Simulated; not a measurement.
**WCl (doublet): B2PLYP, PBE-QIDH over a scan of the distance W1–Cl2, def2-SVP**

How well do these functionals follow the top wave-function level for WCl (doublet) over a scan of the distance W1–Cl2?

Method: def2-SVP, all electrons in the functionals, frozen cores in the correlation of double hybrids and RPA; program: unnamed code, Gaussian basis.

Plan: B2PLYP, PBE-QIDH, at 1.752 Å; 2.060 Å; 2.244 Å; 2.506 Å; 2.693 Å; 3.022 Å; 3.674 Å; 4.197 Å; 5.053 Å; 6.184 Å; 7.794 Å (not every functional at every point).

49 further runs of the same task are left out: 17 for a known fault of the program, 1 for a mislabelled method, 24 that didn't finish, 7 set aside as unsound or not needed.

### 1 What is computed

The geometry derives from a PBE0/def2-TZVP stationary point (not a proven minimum). One bond is set to the value named and the two fragments are kept rigid. No spin-orbit coupling is included. Elements past krypton take def2 core potentials.

2 atoms, charge 0, spin multiplicity 2.

Atoms are counted from 1 here; the program's logs count them from 0.

Bond lengths: W1–Cl2 2.244 Å.

No dispersion term is added.

The geometry shown and the zero of energy belong to the point 2.244 Å. The yardstick, UCCSD(T), and other wave-function levels (R restricted, U unrestricted, valence and pair active spaces) come from earlier runs.

### 2 B2PLYP, 1.752 Å

The input, in.yaml:

```yaml
crystal:
  periodic: [false, false, false]
  atoms:
    - {symbol: W, position_ang: [0.000000, 0.000000, 0.000000]}
    - {symbol: Cl, position_ang: [0.000000, 0.000000, 1.752000]}
basis:
  gaussian: {orbitals: def2-SVP}
magnetization: {spin_polarized: true, initial_magnetization: 1}
hamiltonian: {xc: {name: B2PLYP}}
correlation: {electrons: outside_noble_gas}
```

The run is started by

```sh
$ dft run in.yaml --threads 1 --pin off --events-out ev --progress --plain --max-ram 2393MiB
```

The program printed:

```text
Functional definition: B2PLYP
  name "B2PLYP"
  cite "Grimme, J. Chem. Phys. 124, 034108 (2006) doi:10.1063/1.2148954"
  cite "Becke, Phys. Rev. A 38, 3098 (1988) doi:10.1103/PhysRevA.38.3098"
  cite "Lee, Yang & Parr, Phys. Rev. B 37, 785 (1988) doi:10.1103/PhysRevB.37.785"
  parameter a = 0.53
  parameter c = 0.27
  exchange = (1 - a)*b88_x + a*exact_x
  correlation = (1 - c)*lyp_c + c*(mp2_os + mp2_ss)
477 factors; integrals over basis functions are off by at most 8.8e-4 eV
mean field evaluation 1: about -14322.1845 eV, gradient 1.6e1 eV
mean field evaluation 2: about -14322.4365 eV, gradient 1.6e1 eV
mean field evaluation 4: about -14323.7196 eV, gradient 1.5e0 eV
mean field evaluation 8: about -14323.7406 eV, gradient 2.0e-1 eV
mean field evaluation 16: about -14323.7425 eV, gradient 3.5e-3 eV
mean field evaluation 32: about -14323.8470 eV, gradient 7.6e-1 eV
mean field evaluation 64: about -14324.2455 eV, gradient 2.2e-1 eV
mean field evaluation 96: about -14324.2466 eV, gradient 7.5e-2 eV
mean field evaluation 128: about -14324.2340 eV, gradient 7.3e-1 eV
mean field -14324.24670882 eV, -526.4063572260 hartree, gradient 3.1e-6 eV, S^2 1.779544; 12 other end points of the search recorded, 0 dependent functions left out
9 core orbitals not correlated: weight in the atoms' cores, before any rotation towards them, 0.975 or more for the frozen orbitals, at most 0.018 for the correlated occupied ones
reference -14324.24681831 eV, -526.4063612497 hartree; 7, 6 occupied and 34, 35 virtual orbitals, 477 factors
second order -8.90336452 eV of doubles, -0.00000000 eV of singles
Total energy: -14326.65072673 eV, -526.4947032547 hartree
```

Wall time 19 s (1 thread of Arm Neoverse V2, shared host).

From the report: ⟨S²⟩ of the determinant 1.780 (pure doublet: 0.75). The determinant is far from a pure spin state, so its energy mixes those of several spin states (harmless only where they are near-degenerate, as at dissociation).

### 3 B2PLYP, 2.060 Å

in.yaml, as its differences from that of step 2:

```diff
@@ -4,3 +4,3 @@
     - {symbol: W, position_ang: [0.000000, 0.000000, 0.000000]}
-    - {symbol: Cl, position_ang: [0.000000, 0.000000, 1.752000]}
+    - {symbol: Cl, position_ang: [0.000000, 0.000000, 2.060000]}
 basis:
```

Same command.

The program printed, cut to the lines that bear on the results:

```text
Functional definition: B2PLYP
  name "B2PLYP"
  cite "Grimme, J. Chem. Phys. 124, 034108 (2006) doi:10.1063/1.2148954"
  cite "Becke, Phys. Rev. A 38, 3098 (1988) doi:10.1103/PhysRevA.38.3098"
  cite "Lee, Yang & Parr, Phys. Rev. B 37, 785 (1988) doi:10.1103/PhysRevB.37.785"
[...]
475 factors; integrals over basis functions are off by at most 1.2e-3 eV
[...]
mean field -14328.69675464 eV, -526.5698933933 hartree, gradient 3.4e-6 eV, S^2 2.254024; 14 other end points of the search recorded, 0 dependent functions left out
9 core orbitals not correlated: weight in the atoms' cores, before any rotation towards them, 0.996 or more for the frozen orbitals, at most 0.003 for the correlated occupied ones
reference -14328.69686728 eV, -526.5698975331 hartree; 7, 6 occupied and 34, 35 virtual orbitals, 475 factors
second order -8.01563544 eV of doubles, -0.00000000 eV of singles
Total energy: -14330.86108885 eV, -526.6494312088 hartree
```

Run time: 29 s. Hardware: 1 thread of Arm Neoverse V2, shared host.

From the report: ⟨S²⟩ of the determinant 2.254 (pure doublet: 0.75). The determinant is far from a pure spin state, so its energy mixes those of several spin states (harmless only where they are near-degenerate, as at dissociation).

### 4 B2PLYP, 2.244 Å

in.yaml, as its differences from that of step 3:

```diff
@@ -4,3 +4,3 @@
     - {symbol: W, position_ang: [0.000000, 0.000000, 0.000000]}
-    - {symbol: Cl, position_ang: [0.000000, 0.000000, 2.060000]}
+    - {symbol: Cl, position_ang: [0.000000, 0.000000, 2.243923]}
 basis:
```

Same command.

The program printed, cut to the lines that bear on the results:

```text
Functional definition: B2PLYP
  name "B2PLYP"
  cite "Grimme, J. Chem. Phys. 124, 034108 (2006) doi:10.1063/1.2148954"
  cite "Becke, Phys. Rev. A 38, 3098 (1988) doi:10.1103/PhysRevA.38.3098"
  cite "Lee, Yang & Parr, Phys. Rev. B 37, 785 (1988) doi:10.1103/PhysRevB.37.785"
[...]
475 factors; integrals over basis functions are off by at most 1.2e-3 eV
[...]
mean field -14329.19135193 eV, -526.5880695085 hartree, gradient 4.1e-6 eV, S^2 2.456520; 15 other end points of the search recorded, 0 dependent functions left out
9 core orbitals not correlated: weight in the atoms' cores, before any rotation towards them, 0.999 or more for the frozen orbitals, at most 0.001 for the correlated occupied ones
reference -14329.19146399 eV, -526.5880736270 hartree; 7, 6 occupied and 34, 35 virtual orbitals, 475 factors
second order -7.63060927 eV of doubles, -0.00000000 eV of singles
Total energy: -14331.25172850 eV, -526.6637869510 hartree
```

Wall time 30 s (1 thread of Arm Neoverse V2, shared host).

From the report: ⟨S²⟩ of the determinant 2.457 (pure doublet: 0.75). The determinant is far from a pure spin state, so its energy mixes those of several spin states (harmless only where they are near-degenerate, as at dissociation).

### 5 B2PLYP, 2.506 Å

in.yaml, as its differences from that of step 4:

```diff
@@ -4,3 +4,3 @@
     - {symbol: W, position_ang: [0.000000, 0.000000, 0.000000]}
-    - {symbol: Cl, position_ang: [0.000000, 0.000000, 2.243923]}
+    - {symbol: Cl, position_ang: [0.000000, 0.000000, 2.506000]}
 basis:
```

Launched as before.

The program printed, cut to the lines that bear on the results:

```text
Functional definition: B2PLYP
  name "B2PLYP"
  cite "Grimme, J. Chem. Phys. 124, 034108 (2006) doi:10.1063/1.2148954"
  cite "Becke, Phys. Rev. A 38, 3098 (1988) doi:10.1103/PhysRevA.38.3098"
  cite "Lee, Yang & Parr, Phys. Rev. B 37, 785 (1988) doi:10.1103/PhysRevB.37.785"
[...]
475 factors; integrals over basis functions are off by at most 1.0e-3 eV
[...]
mean field -14328.93273940 eV, -526.5785656734 hartree, gradient 8.2e-11 eV, S^2 2.584799; 26 other end points of the search recorded, 0 dependent functions left out
9 core orbitals not correlated: weight in the atoms' cores, before any rotation towards them, 1.000 or more for the frozen orbitals, at most 0.000 for the correlated occupied ones
reference -14328.93285156 eV, -526.5785697955 hartree; 7, 6 occupied and 34, 35 virtual orbitals, 475 factors
second order -7.27377531 eV of doubles, -0.00000000 eV of singles
Total energy: -14330.89677090 eV, -526.6507424998 hartree
```

It took 53 s on 1 thread of Arm Neoverse V2, shared host.

From the report: ⟨S²⟩ of the determinant 2.585 (pure doublet: 0.75). The determinant is far from a pure spin state, so its energy mixes those of several spin states (harmless only where they are near-degenerate, as at dissociation).

From 2.244 Å: +34.2 kJ/mol.

### 6 B2PLYP, 2.693 Å

in.yaml, as its differences from that of step 5:

```diff
@@ -4,3 +4,3 @@
     - {symbol: W, position_ang: [0.000000, 0.000000, 0.000000]}
-    - {symbol: Cl, position_ang: [0.000000, 0.000000, 2.506000]}
+    - {symbol: Cl, position_ang: [0.000000, 0.000000, 2.693000]}
 basis:
```

Same command.

The program printed, cut to the lines that bear on the results:

```text
Functional definition: B2PLYP
  name "B2PLYP"
  cite "Grimme, J. Chem. Phys. 124, 034108 (2006) doi:10.1063/1.2148954"
  cite "Becke, Phys. Rev. A 38, 3098 (1988) doi:10.1103/PhysRevA.38.3098"
  cite "Lee, Yang & Parr, Phys. Rev. B 37, 785 (1988) doi:10.1103/PhysRevB.37.785"
[...]
475 factors; integrals over basis functions are off by at most 7.8e-4 eV
[...]
mean field -14328.44710125 eV, -526.5607188007 hartree, gradient 9.4e-11 eV, S^2 2.609468; 24 other end points of the search recorded, 0 dependent functions left out
9 core orbitals not correlated: weight in the atoms' cores, before any rotation towards them, 1.000 or more for the frozen orbitals, at most 0.000 for the correlated occupied ones
reference -14328.44721648 eV, -526.5607230352 hartree; 7, 6 occupied and 34, 35 virtual orbitals, 475 factors
second order -7.17037091 eV of doubles, -0.00000000 eV of singles
Total energy: -14330.38321662 eV, -526.6318697283 hartree
```

It took 47 s on 1 thread of Arm Neoverse V2, shared host.

From the report: ⟨S²⟩ of the determinant 2.609 (pure doublet: 0.75). The determinant is far from a pure spin state, so its energy mixes those of several spin states (harmless only where they are near-degenerate, as at dissociation).

From 2.244 Å: +83.8 kJ/mol.

### 7 B2PLYP, 3.022 Å

in.yaml, as its differences from that of step 6:

```diff
@@ -4,3 +4,3 @@
     - {symbol: W, position_ang: [0.000000, 0.000000, 0.000000]}
-    - {symbol: Cl, position_ang: [0.000000, 0.000000, 2.693000]}
+    - {symbol: Cl, position_ang: [0.000000, 0.000000, 3.022000]}
 basis:
```

Launched as before.

The program printed, cut to the lines that bear on the results:

```text
Functional definition: B2PLYP
  name "B2PLYP"
  cite "Grimme, J. Chem. Phys. 124, 034108 (2006) doi:10.1063/1.2148954"
  cite "Becke, Phys. Rev. A 38, 3098 (1988) doi:10.1103/PhysRevA.38.3098"
  cite "Lee, Yang & Parr, Phys. Rev. B 37, 785 (1988) doi:10.1103/PhysRevB.37.785"
[...]
475 factors; integrals over basis functions are off by at most 2.3e-4 eV
[...]
mean field -14327.47960661 eV, -526.5251640283 hartree, gradient 1.5e-9 eV, S^2 2.650453; 14 other end points of the search recorded, 0 dependent functions left out
9 core orbitals not correlated: weight in the atoms' cores, before any rotation towards them, 1.000 or more for the frozen orbitals, at most 0.000 for the correlated occupied ones
reference -14327.47972712 eV, -526.5251684570 hartree; 7, 6 occupied and 34, 35 virtual orbitals, 475 factors
second order -7.06164284 eV of doubles, -0.00000000 eV of singles
Total energy: -14329.38637068 eV, -526.5952363157 hartree
```

Wall time 42 s (1 thread of Arm Neoverse V2, shared host).

From the report: ⟨S²⟩ of the determinant 2.650 (pure doublet: 0.75). The determinant is far from a pure spin state, so its energy mixes those of several spin states (harmless only where they are near-degenerate, as at dissociation).

From 2.244 Å: +180.0 kJ/mol.

### 8 B2PLYP, 4.197 Å

in.yaml, as its differences from that of step 7:

```diff
@@ -4,3 +4,3 @@
     - {symbol: W, position_ang: [0.000000, 0.000000, 0.000000]}
-    - {symbol: Cl, position_ang: [0.000000, 0.000000, 3.022000]}
+    - {symbol: Cl, position_ang: [0.000000, 0.000000, 4.197000]}
 basis:
```

Launched as before.

The program printed, cut to the lines that bear on the results:

```text
Functional definition: B2PLYP
  name "B2PLYP"
  cite "Grimme, J. Chem. Phys. 124, 034108 (2006) doi:10.1063/1.2148954"
  cite "Becke, Phys. Rev. A 38, 3098 (1988) doi:10.1103/PhysRevA.38.3098"
  cite "Lee, Yang & Parr, Phys. Rev. B 37, 785 (1988) doi:10.1103/PhysRevB.37.785"
[...]
475 factors; integrals over basis functions are off by at most 3.5e-4 eV
[...]
mean field -14325.93454892 eV, -526.4683842056 hartree, gradient 1.2e-10 eV, S^2 3.100885; 36 other end points of the search recorded, 0 dependent functions left out
9 core orbitals not correlated: weight in the atoms' cores, before any rotation towards them, 1.000 or more for the frozen orbitals, at most 0.000 for the correlated occupied ones
reference -14325.93467474 eV, -526.4683888294 hartree; 7, 6 occupied and 34, 35 virtual orbitals, 475 factors
second order -6.20818107 eV of doubles, -0.00000000 eV of singles
Total energy: -14327.61088363 eV, -526.5299883699 hartree
```

Run time: 3 min. Hardware: 1 thread of Arm Neoverse V2, shared host.

From the report: ⟨S²⟩ of the determinant 3.101 (pure doublet: 0.75). The determinant is far from a pure spin state, so its energy mixes those of several spin states (harmless only where they are near-degenerate, as at dissociation).

From 2.244 Å: +351.3 kJ/mol.

(Continued in part 2 of 2.)
